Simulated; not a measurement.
# TaO2: how settings move the results, part 3 of 4

This session on TaO2 sets out to relax the cell with several choices of k mesh.

DFT r2SCAN, scalar-relativistic, plane waves, PAW. The steps go on from the part before.

## Step 7: Relaxation, k mesh: 4×4×6

The input, input.yaml:

```yaml
crystal:
  lattice:
    - [5.007146, 0.0, 0.0]
    - [0.0, 5.007146, 0.0]
    - [0.0, 0.0, 2.876101]
  atoms:
    - { symbol: Ta, position: [0.0, 0.0, 0.5] }
    - { symbol: Ta, position: [0.5, 0.5, 0.0] }
    - { symbol: O, position: [0.714724, 0.285276, 0.5] }
    - { symbol: O, position: [0.285276, 0.714724, 0.5] }
    - { symbol: O, position: [0.214724, 0.214724, 0.0] }
    - { symbol: O, position: [0.785276, 0.785276, 0.0] }
basis:
  ecutwfc: 500
kpoints:
  mp_grid: { grid: [4, 4, 6] }
hamiltonian:
  xc: r2scan
scf:
  occupations: { method: gaussian, width: 0.1 }
output:
  forces: true
  stress: true
  eigenvalues: true
relax:
  adjacent_minimum: "off"
  f_tol: 0.01
  max_steps: 60
  cell: { stress_tol: 0.05 }
```

Started as:

```
dft run input.yaml --threads 1 --pin off --max-ram 2560MiB --backend cpu --events-out ev --progress --plain --runs-dir out
```

The log of the run:

```text
Warning: RAYON_NUM_THREADS=1 ignored (pool sized by the plan → 1); use --threads N
Engine: dft, x86_64-unknown-linux-gnu
Pseudopotentials: kind: paw
Pseudopotential: Ta, paw, valence charge 13, recommended cutoff 500 eV (meta_gga), Ta.paw
Pseudopotential: O, paw, valence charge 6, recommended cutoff 500 eV (meta_gga), O.paw
Functional definition: r2SCAN
  parameter k0 = 0.174
  parameter k1 = 0.065
  parameter a1 = 4.9479
  exchange = r2scan_x(k0 = k0, k1 = k1, a1 = a1)
  correlation = r2scan_c
Crystal: 6 atoms, lattice volume = 72.108 Å³
Basis set: ecut = 500 eV, 1815 PW (Γ), exchange–correlation on 160×160×96 points (64 copies of the dense FFT grid, shifted against one another)
Bands: 31, of which v1, the nominal top of the filled ones, is band 25 counted from 1 (24 counted from 0)
Symmetry: 16 space group operations
Space group: P42/mnm (ITA 136), of the structure as read, at distance tolerance 4.2e-5 Å
k-points: 24 of 96
Non-local potential: Ta, projectors of the file, l = 0: 3, l = 1: 2, l = 2: 2, l = 3: 1
Non-local potential: O, projectors of the file, l = 0: 2, l = 1: 2, l = 2: 1
PAW form: soft (Blöchl's): semilocal exchange-correlation on the pseudo side does not see the compensation charge
PAW frozen core: Ta, regenerated for the run's functional (the file was generated under x = pbe(κ = 0.804, μ = 0.2195149727645171), c = pbe(β = 0.06672455060314922))
PAW frozen core: O, regenerated for the run's functional (the file was generated under x = pbe(κ = 0.804, μ = 0.2195149727645171), c = pbe(β = 0.06672455060314922))
PAW one-centre angular grid: Ta, 590 points (default); XC on 160 Gauss nodes
PAW one-centre angular grid: O, 302 points (default); XC on 160 Gauss nodes
Initial density: superposition of atomic densities (neutral atoms: chi_scale 0, normalization atom), corrected by the library's trained network
Initial wavefunctions: pseudopotential atomic-orbital guess
Functional: x = r2scan, c = r2scan; τ floored in thin density (d = 2e-4 eV/Å³)
SCF iter   1: F=—  HF=-22169.265703 eV  |F-HF|=—  |Δ(HF+E_count)|=         —  Δρ=1.58e-2  dr2=1.42e-1  dr2_τ=3.57e-1  ethr=1.77e-3  ⟨swp⟩=5.6  Hψ=3188  notcnv=0  defer=2
preconditioner: auto → LDOS  [metal: Δε(μ)=0.074 eV  Ē_g=12.082 eV  σ=0.100 eV  W_gap=0.37  n_scr=22 (ndim 8)  ℏωp=25.5 eV  f_vac=0.046  D(μ)=2.74/eV (n_scr^D=22)  β→1.0]
SCF iter   2: F=—  HF=-22169.368428 eV  |F-HF|=—  |Δ(HF+E_count)|=   1.03e-1  Δρ=6.26e-3  dr2=1.29e-2  dr2_τ=5.66e-3  ethr=2.85e-4  ⟨swp⟩=2.0  Hψ=1458  notcnv=0  defer=28
SCF iter   3: F=—  HF=-22169.368385 eV  |F-HF|=—  |Δ(HF+E_count)|=   4.21e-5  Δρ=2.54e-3  dr2=4.11e-3  dr2_τ=2.64e-4  ethr=2.58e-5  ⟨swp⟩=2.0  Hψ=1123  notcnv=0  defer=28
SCF iter   4: F=—  HF=-22169.367665 eV  |F-HF|=—  |Δ(HF+E_count)|=   7.21e-4  Δρ=8.09e-4  dr2=3.96e-4  dr2_τ=2.76e-5  ethr=8.22e-6  ⟨swp⟩=2.1  Hψ=1015  notcnv=0  defer=28
SCF iter   5: F=—  HF=-22169.367622 eV  |F-HF|=—  |Δ(HF+E_count)|=   4.28e-5  Δρ=1.52e-4  dr2=1.15e-5  dr2_τ=1.22e-6  ethr=7.92e-7  ⟨swp⟩=2.6  Hψ=1301  notcnv=0  defer=28
SCF iter   6: F=—  HF=-22169.367625 eV  |F-HF|=—  |Δ(HF+E_count)|=   2.59e-6  Δρ=3.01e-5  dr2=5.32e-7  dr2_τ=1.82e-8  ethr=2.30e-8  ⟨swp⟩=2.3  Hψ=1196  notcnv=0  defer=28
SCF iter   7: F=-22169.367625 eV  HF=-22169.367625 eV  |F-HF|=1.55e-8  |Δ(HF+E_count)|=   1.78e-7  Δρ=5.79e-6  dr2=1.06e-8  dr2_τ=1.25e-9  ethr=2.00e-10  ⟨swp⟩=10.4  Hψ=3641  notcnv=0
SCF 1 converged in 7 iterations: F = -22169.367625 eV  dr2 = 1.06e-8
relax step   1: F+E_penalty+E_count = -22169.36762474 eV  Δ(F+E_penalty+E_count) = +0.000e0 eV  max|allowed force component| = 2.260e-1 eV/Å  Δτ_max = 0.0000 Å  P = -6.259 GPa  Ω = 72.108 Å³  (7 SCF iters, dr2 threshold 1.00e-7 eV, accepted)
Crystal: 6 atoms, lattice volume = 69.828 Å³
Basis set: ecut = 500 eV, 1759 PW (Γ), exchange–correlation on 160×160×96 points (64 copies of the dense FFT grid, shifted against one another)
Initial density: handed on by an earlier stage of this run
Initial wavefunctions: those handed on with the density
iter 1 solved again at ethr=3.74e-5 eV; its pass at ethr=3.10e-3 eV (dr2=1.87e-2 eV) is discarded
SCF iter   1: F=—  HF=-22169.373504 eV  |F-HF|=—  |Δ(HF+E_count)|=         —  Δρ=5.35e-3  dr2=1.92e-2  dr2_τ=1.24e-1  ethr=3.74e-5  ⟨swp⟩=1.5  Hψ=4579  notcnv=0
preconditioner: auto → LDOS  [insulator: Δε(μ)=0.210 eV  Ē_g=12.157 eV  σ=0.100 eV  W_gap=0.69  n_scr=22 (ndim 8)  ℏωp=25.9 eV  f_vac=0.038  D(μ)=1.54/eV (n_scr^D=8)  ε∞_Penn≈5.5  β→1.0]
SCF iter   2: F=—  HF=-22169.408199 eV  |F-HF|=—  |Δ(HF+E_count)|=   3.47e-2  Δρ=2.35e-3  dr2=2.17e-3  dr2_τ=3.65e-4  ethr=3.74e-5  ⟨swp⟩=2.6  Hψ=1563  notcnv=0
SCF iter   3: F=—  HF=-22169.408269 eV  |F-HF|=—  |Δ(HF+E_count)|=   6.97e-5  Δρ=7.62e-4  dr2=2.52e-4  dr2_τ=2.71e-5  ethr=4.34e-6  ⟨swp⟩=2.0  Hψ=1151  notcnv=0
SCF iter   4: F=—  HF=-22169.408358 eV  |F-HF|=—  |Δ(HF+E_count)|=   8.93e-5  Δρ=4.13e-4  dr2=7.55e-5  dr2_τ=1.66e-5  ethr=5.04e-7  ⟨swp⟩=2.0  Hψ=1151  notcnv=0
SCF iter   5: F=—  HF=-22169.408359 eV  |F-HF|=—  |Δ(HF+E_count)|=   1.03e-6  Δρ=1.14e-4  dr2=4.90e-6  dr2_τ=2.59e-7  ethr=1.51e-7  ⟨swp⟩=2.1  Hψ=1070  notcnv=0
SCF iter   6: F=-22169.408363 eV  HF=-22169.408363 eV  |F-HF|=1.83e-7  |Δ(HF+E_count)|=   3.43e-6  Δρ=2.74e-5  dr2=2.69e-7  dr2_τ=2.41e-8  ethr=1.20e-9  ⟨swp⟩=4.9  Hψ=3485  notcnv=0
SCF 2 converged in 6 iterations: F = -22169.408363 eV  dr2 = 2.69e-7
relax step   2: F+E_penalty+E_count = -22169.40836309 eV  Δ(F+E_penalty+E_count) = -4.074e-2 eV  max|allowed force component| = 1.112e-1 eV/Å  Δτ_max = 0.0197 Å  P = +1.951 GPa  Ω = 69.828 Å³  energy of the carried Pulay correction = +1.299e-3 eV  (6 SCF iters, dr2 threshold 6.00e-7 eV, accepted)
Crystal: 6 atoms, lattice volume = 70.288 Å³
Basis set: ecut = 500 eV, 1783 PW (Γ), exchange–correlation on 160×160×96 points (64 copies of the dense FFT grid, shifted against one another)
iter 1 solved again at ethr=5.11e-6 eV; its pass at ethr=3.10e-3 eV (dr2=2.56e-3 eV) is discarded
SCF iter   1: F=—  HF=-22169.415043 eV  |F-HF|=—  |Δ(HF+E_count)|=         —  Δρ=2.00e-3  dr2=2.55e-3  dr2_τ=8.05e-3  ethr=5.11e-6  ⟨swp⟩=2.1  Hψ=4331  notcnv=0
preconditioner: auto → LDOS  [insulator: Δε(μ)=0.166 eV  Ē_g=12.132 eV  σ=0.100 eV  W_gap=0.65  n_scr=22 (ndim 8)  ℏωp=25.8 eV  f_vac=0.044  D(μ)=1.72/eV (n_scr^D=8)  ε∞_Penn≈5.5  β→1.0]
SCF iter   2: F=—  HF=-22169.418741 eV  |F-HF|=—  |Δ(HF+E_count)|=   3.70e-3  Δρ=9.11e-4  dr2=3.40e-4  dr2_τ=4.05e-5  ethr=5.09e-6  ⟨swp⟩=2.0  Hψ=1298  notcnv=0
SCF iter   3: F=—  HF=-22169.418861 eV  |F-HF|=—  |Δ(HF+E_count)|=   1.20e-4  Δρ=3.42e-4  dr2=4.63e-5  dr2_τ=8.90e-6  ethr=6.79e-7  ⟨swp⟩=2.0  Hψ=1159  notcnv=0
SCF iter   4: F=—  HF=-22169.418873 eV  |F-HF|=—  |Δ(HF+E_count)|=   1.17e-5  Δρ=1.20e-4  dr2=4.48e-6  dr2_τ=9.44e-7  ethr=9.26e-8  ⟨swp⟩=2.0  Hψ=1139  notcnv=0
SCF iter   5: F=-22169.418879 eV  HF=-22169.418878 eV  |F-HF|=7.46e-7  |Δ(HF+E_count)|=   5.78e-6  Δρ=3.65e-5  dr2=3.90e-7  dr2_τ=3.07e-8  ethr=1.20e-9  ⟨swp⟩=7.9  Hψ=3617  notcnv=0
SCF 3 converged in 5 iterations: F = -22169.418879 eV  dr2 = 3.90e-7
relax step   3: F+E_penalty+E_count = -22169.41887920 eV  Δ(F+E_penalty+E_count) = -1.052e-2 eV  max|allowed force component| = 9.803e-2 eV/Å  Δτ_max = 0.0034 Å  P = +0.238 GPa  Ω = 70.288 Å³  energy of the carried Pulay correction = +1.034e-3 eV  (5 SCF iters, dr2 threshold 6.00e-7 eV, accepted)
Crystal: 6 atoms, lattice volume = 70.358 Å³
iter 1 solved again at ethr=2.32e-6 eV; its pass at ethr=3.10e-3 eV (dr2=1.16e-3 eV) is discarded
SCF iter   1: F=—  HF=-22169.420065 eV  |F-HF|=—  |Δ(HF+E_count)|=         —  Δρ=1.46e-3  dr2=1.21e-3  dr2_τ=1.55e-2  ethr=2.32e-6  ⟨swp⟩=2.1  Hψ=3758  notcnv=0
preconditioner: auto → LDOS  [insulator: Δε(μ)=0.224 eV  Ē_g=12.114 eV  σ=0.100 eV  W_gap=0.70  n_scr=22 (ndim 8)  ℏωp=25.8 eV  f_vac=0.043  D(μ)=1.52/eV (n_scr^D=8)  ε∞_Penn≈5.5  β→1.0]
SCF iter   2: F=—  HF=-22169.420320 eV  |F-HF|=—  |Δ(HF+E_count)|=   2.55e-4  Δρ=5.63e-4  dr2=1.75e-4  dr2_τ=1.64e-5  ethr=2.32e-6  ⟨swp⟩=2.0  Hψ=1336  notcnv=0
SCF iter   3: F=—  HF=-22169.420272 eV  |F-HF|=—  |Δ(HF+E_count)|=   4.83e-5  Δρ=2.71e-4  dr2=3.39e-5  dr2_τ=7.65e-6  ethr=3.50e-7  ⟨swp⟩=2.0  Hψ=1150  notcnv=0
SCF iter   4: F=—  HF=-22169.420265 eV  |F-HF|=—  |Δ(HF+E_count)|=   7.22e-6  Δρ=4.48e-5  dr2=6.03e-7  dr2_τ=4.60e-8  ethr=6.78e-8  ⟨swp⟩=2.0  Hψ=1104  notcnv=0
SCF iter   5: F=-22169.420265 eV  HF=-22169.420265 eV  |F-HF|=4.70e-8  |Δ(HF+E_count)|=   3.81e-7  Δρ=1.01e-5  dr2=2.58e-8  dr2_τ=3.07e-9  ethr=1.20e-9  ⟨swp⟩=6.7  Hψ=3101  notcnv=0
SCF 4 converged in 5 iterations: F = -22169.420265 eV  dr2 = 2.58e-8
relax step   4: F+E_penalty+E_count = -22169.42026515 eV  Δ(F+E_penalty+E_count) = -1.386e-3 eV  max|allowed force component| = 4.253e-2 eV/Å  Δτ_max = 0.0091 Å  P = -0.159 GPa  Ω = 70.358 Å³  energy of the carried Pulay correction = +9.939e-4 eV  (5 SCF iters, dr2 threshold 6.00e-7 eV, accepted)
Crystal: 6 atoms, lattice volume = 70.326 Å³
iter 1 solved again at ethr=2.33e-7 eV; its pass at ethr=3.10e-3 eV (dr2=1.16e-4 eV) is discarded
SCF iter   1: F=—  HF=-22169.420626 eV  |F-HF|=—  |Δ(HF+E_count)|=         —  Δρ=4.76e-4  dr2=1.19e-4  dr2_τ=1.55e-3  ethr=2.33e-7  ⟨swp⟩=2.0  Hψ=3901  notcnv=0
preconditioner: auto → LDOS  [insulator: Δε(μ)=0.216 eV  Ē_g=12.119 eV  σ=0.100 eV  W_gap=0.69  n_scr=22 (ndim 8)  ℏωp=25.8 eV  f_vac=0.042  D(μ)=1.53/eV (n_scr^D=8)  ε∞_Penn≈5.5  β→1.0]
SCF iter   2: F=—  HF=-22169.420645 eV  |F-HF|=—  |Δ(HF+E_count)|=   1.87e-5  Δρ=1.90e-4  dr2=1.81e-5  dr2_τ=1.93e-6  ethr=2.33e-7  ⟨swp⟩=2.0  Hψ=1340  notcnv=0
SCF iter   3: F=—  HF=-22169.420639 eV  |F-HF|=—  |Δ(HF+E_count)|=   5.41e-6  Δρ=8.76e-5  dr2=3.56e-6  dr2_τ=7.52e-7  ethr=3.62e-8  ⟨swp⟩=2.0  Hψ=1149  notcnv=0
SCF iter   4: F=-22169.420639 eV  HF=-22169.420639 eV  |F-HF|=6.15e-8  |Δ(HF+E_count)|=   6.41e-7  Δρ=1.69e-5  dr2=9.07e-8  dr2_τ=5.48e-9  ethr=2.26e-10  ⟨swp⟩=4.6  Hψ=3483  notcnv=0
SCF 5 converged in 4 iterations: F = -22169.420639 eV  dr2 = 9.07e-8
relax step   5: F+E_penalty+E_count = -22169.42063861 eV  Δ(F+E_penalty+E_count) = -3.735e-4 eV  max|allowed force component| = 5.421e-4 eV/Å  Δτ_max = 0.0029 Å  P = +0.006 GPa  Ω = 70.326 Å³  energy of the carried Pulay correction = +1.012e-3 eV  (4 SCF iters, dr2 threshold 1.13e-7 eV, accepted)
Initial wavefunctions: pseudopotential atomic-orbital guess (no wavefunctions were taken with the density)
iter 1 solved again at ethr=1.00e-8 eV; its pass at ethr=3.10e-3 eV (dr2=5.01e-6 eV) is discarded
SCF iter   1: F=—  HF=-22169.419509 eV  |F-HF|=—  |Δ(HF+E_count)|=         —  Δρ=9.36e-5  dr2=6.75e-7  dr2_τ=3.12e-6  ethr=1.00e-8  ⟨swp⟩=4.0  Hψ=5679  notcnv=0
preconditioner: auto → LDOS  [insulator: Δε(μ)=0.214 eV  Ē_g=12.119 eV  σ=0.100 eV  W_gap=0.69  n_scr=22 (ndim 8)  ℏωp=25.8 eV  f_vac=0.043  D(μ)=1.54/eV (n_scr^D=8)  ε∞_Penn≈5.5  β→1.0]
SCF iter   2: F=—  HF=-22169.419512 eV  |F-HF|=—  |Δ(HF+E_count)|=   3.61e-6  Δρ=2.09e-5  dr2=1.90e-7  dr2_τ=2.40e-8  ethr=1.35e-9  ⟨swp⟩=2.0  Hψ=1152  notcnv=0
SCF iter   3: F=—  HF=-22169.419512 eV  |F-HF|=—  |Δ(HF+E_count)|=   3.31e-8  Δρ=1.02e-5  dr2=4.64e-8  dr2_τ=9.69e-9  ethr=3.80e-10  ⟨swp⟩=2.0  Hψ=1151  notcnv=0
SCF iter   4: F=—  HF=-22169.419512 eV  |F-HF|=—  |Δ(HF+E_count)|=   6.65e-9  Δρ=3.45e-6  dr2=4.87e-9  dr2_τ=1.73e-10  ethr=9.27e-11  ⟨swp⟩=2.0  Hψ=1008  notcnv=0
SCF iter   5: F=—  HF=-22169.419512 eV  |F-HF|=—  |Δ(HF+E_count)|=  1.71e-10  Δρ=7.40e-7  dr2=2.19e-10  dr2_τ=1.09e-11  ethr=9.73e-12  ⟨swp⟩=2.0  Hψ=1092  notcnv=0
SCF iter   6: F=-22169.419512 eV  HF=-22169.419512 eV  |F-HF|=3.64e-12  |Δ(HF+E_count)|=  1.16e-10  Δρ=9.02e-8  dr2=2.69e-12  dr2_τ=2.39e-13  ethr=1.00e-12  ⟨swp⟩=5.2  Hψ=2960  notcnv=0
SCF 6 converged in 6 iterations: F = -22169.419512 eV  dr2 = 2.69e-12
relax step   6: F+E_penalty+E_count = -22169.41951211 eV  Δ(F+E_penalty+E_count) = +1.126e-3 eV  max|allowed force component| = 4.437e-4 eV/Å  Δτ_max = 0.0000 Å  P = +0.019 GPa  Ω = 70.326 Å³  stress off target by 2.08e-2 GPa  SCF on the basis re-selected at this cell (its energy is not comparable with the rows above)  (6 SCF iters)
basis re-selected at this cell: Δ(F+E_penalty+E_count) = +1.126e-3 eV, ΔP = +0.013 GPa vs the last step (what re-selecting the basis moved, of the pressure what is left beyond the Pulay correction that the steps carried, after the strain that the cell walked since its last selection, with what the two solves' SCF thresholds leave and, on support functions, any second-order correction that the steps lacked; it is no measure of the basis error at this ecutwfc). This SCF's stress stands 2.08e-2 GPa from its target on what of the cell is left free (relax.cell.stress_tol is 5.00e-2 GPa) and its largest allowed force component is 4.44e-4 eV/Å (relax.f_tol is 1.00e-2 eV/Å): within both
SCF converged after 6 iterations
Free energy (F): -22169.419512 eV
Harris-Foulkes:  -22169.419512 eV  (|F-HF|=3.64e-12)
Internal energy: -22169.411825 eV  (E = F + TS)
E sigma→0 (E₀):  -22169.415668 eV
Entropy (-TS):   -0.007687 eV (-1.281 meV/atom)
Fermi energy:    13.538254 eV
--- Per-component energies (eV) ---
  E_band       = -380.970349
  E_kinetic    = 1440.260878
  E_local      = -2836.799299  (includes V_loc(G=0)·N_el)
  E_nonlocal   = 218.376405
  E_hartree    = 1001.728252
  E_xc         = -702.315003
  E_vxc        = -865.638935  (∫ρ·V_xc dr)
  E_paw        = -17486.835040  (= ΣΔE_a)
  E_vpaw       = -389.643803  (= ΣTr[D̂ρ^β])
  E_aug_tail   = 0.004216  (compensation charges beyond the density's cutoff)
  E_vtau       = 49.013747  (kinetic-family band-sum trace: ∫τ·v_τ [+ j·A + Jᵃ·Aᵃ] dr)
  E_ewald      = -3802.191910
  E_core_change = -1.640324  (= ΣΔE_core)
  E_smearing   = -0.007687  (= −TS)
  E_closure    = -0.000000  (closes the sum)
  Σ components = -22169.419512   (vs F -22169.419512, Δ=0.00e0)
--- Forces (eV/Å), atoms counted from 1 ---
  atom   1  Ta    -0.00000000    -0.00000000     0.00000000
  atom   2  Ta     0.00000000    -0.00000000     0.00000000
  atom   3  O      0.00044375    -0.00044375     0.00000000
  atom   4  O     -0.00044375     0.00044375     0.00000000
  atom   5  O      0.00044375     0.00044375     0.00000000
  atom   6  O     -0.00044375    -0.00044375     0.00000000
  max |Σ_I F_I| component: 2.60e-18 eV/Å
--- Stress (GPa, compression-positive) ---
        0.020758       0.000000       0.000000
        0.000000       0.020758       0.000000
        0.000000       0.000000       0.016916
  P = ⅓ Tr σ = 0.0195 GPa (0.195 kbar)
--- Band table (eV; the first three rows and the last of 24) ---
  k-point 0: bands = ["-58.0222", "-58.0165", "-24.2204", "-24.2204", "-23.8257", "-23.8257", "-23.3744", "-23.3442", "-8.8615", "-8.0230", "-6.9832", "-6.9832", "3.8903", "4.2626", "5.0605", "7.3943", "7.3943", "7.6702", "7.6702", "8.9517", "9.3582", "9.3582", "9.6859", "10.2112", "11.5697", "11.9985", "14.2098", "15.6927", "15.6927", "17.0227", "17.8897"]
  k-point 1: bands = ["-58.0063", "-58.0013", "-24.1895", "-24.1895", "-23.7822", "-23.7822", "-23.6393", "-23.6156", "-8.5557", "-7.8205", "-7.1104", "-7.1104", "4.4996", "4.7069", "5.4208", "6.4384", "6.4384", "7.8157", "8.4076", "8.4076", "8.5159", "8.9788", "8.9788", "10.0416", "12.6765", "13.0491", "14.2233", "15.2310", "15.2310", "17.7421", "18.2040"]
  k-point 2: bands = ["-57.9740", "-57.9711", "-24.1382", "-24.1290", "-24.1290", "-24.1269", "-23.6911", "-23.6911", "-7.9023", "-7.4628", "-7.3786", "-7.3786", "5.4054", "5.6380", "5.9769", "5.9769", "6.2330", "6.4368", "6.9177", "7.6691", "7.6691", "8.8523", "8.8523", "9.2703", "14.5790", "14.9539", "14.9539", "15.3564", "15.7177", "16.7610", "19.2577"]
  k-point 23: bands = ["-57.9570", "-57.9570", "-24.3711", "-24.3711", "-24.1007", "-24.1007", "-23.6444", "-23.6444", "-7.5667", "-7.5667", "-7.3680", "-7.3680", "5.4909", "5.4909", "5.6103", "5.6103", "6.3935", "6.3935", "6.6904", "6.6904", "8.6551", "8.6551", "9.4737", "9.4737", "14.4216", "14.4216", "15.0531", "15.0531", "18.0807", "18.0807", "20.0223"]
--- Relaxed structure (5 steps of the walk, 5 accepted, 1 SCFs on fresh bases) ---
  F+E_penalty+E_count = -22169.41951211 eV   max|allowed force component| = 4.437e-4 eV/Å   (the final SCF, on the basis selected at the relaxed cell)
  cell:  # Å, volume = 70.3255 Å³
    - [4.978498349243871, -1.4480466177884651e-35, 0.0]
    - [0.0, 4.978498349243871, 0.0]
    - [0.0, 0.0, 2.837371962842714]
  atoms:
    - { symbol: Ta, position: [4.474973347698221e-19, 7.217698947900355e-20, 0.5] }
    - { symbol: Ta, position: [0.5, 0.5, 0.0] }
    - { symbol: O, position: [0.7179041186729566, 0.28209588132704344, 0.5] }
    - { symbol: O, position: [0.28209588132704344, 0.7179041186729566, 0.5] }
    - { symbol: O, position: [0.21790411867295661, 0.21790411867295661, 0.0] }
    - { symbol: O, position: [0.7820958813270434, 0.7820958813270434, 0.0] }
```

Wall time 91 s (1 thread of Intel Xeon at 2.50GHz (Skylake/Cascade Lake), shared host); peak memory 0.58 GiB.

The steps of the relaxation:

```csv
step,E - E(step 1) (eV/cell),largest force component (eV/Å),pressure (GPa),volume (Å³)
1,0.0000,0.2260,-6.26,72.11
2,-0.0407,0.1112,1.95,69.83
3,-0.0513,0.0980,0.24,70.29
4,-0.0526,0.0425,-0.16,70.36
5,-0.0530,0.0005,0.01,70.33
6,-0.0519,0.0004,0.02,70.33
```

Step 1 is the start. Step 6 repeats the geometry before it on a plane-wave basis chosen anew for that cell, so its energy need not be comparable with the rows above.

|  | before | after | change |
| --- | --- | --- | --- |
| a (Å) | 5.007 | 4.978 | -0.6 % |
| b (Å) | 5.007 | 4.978 | -0.6 % |
| c (Å) | 2.876 | 2.837 | -1.3 % |
| volume (Å³/atom) | 12.02 | 11.72 | -2.5 % |
| shortest distance (Å) | 2.020 | 1.986 | -1.7 % |
| space group (0.01 Å) | P4_2/mnm | P4_2/mnm | same |

The run keeps the 16 symmetry operations of the start, so it could not have lowered the symmetry.

Read-out: -3694.9026 eV/atom at zero smearing, volume 11.72 Å³/atom and no gap on the mesh.

(Part 3 of 4 ends here.)
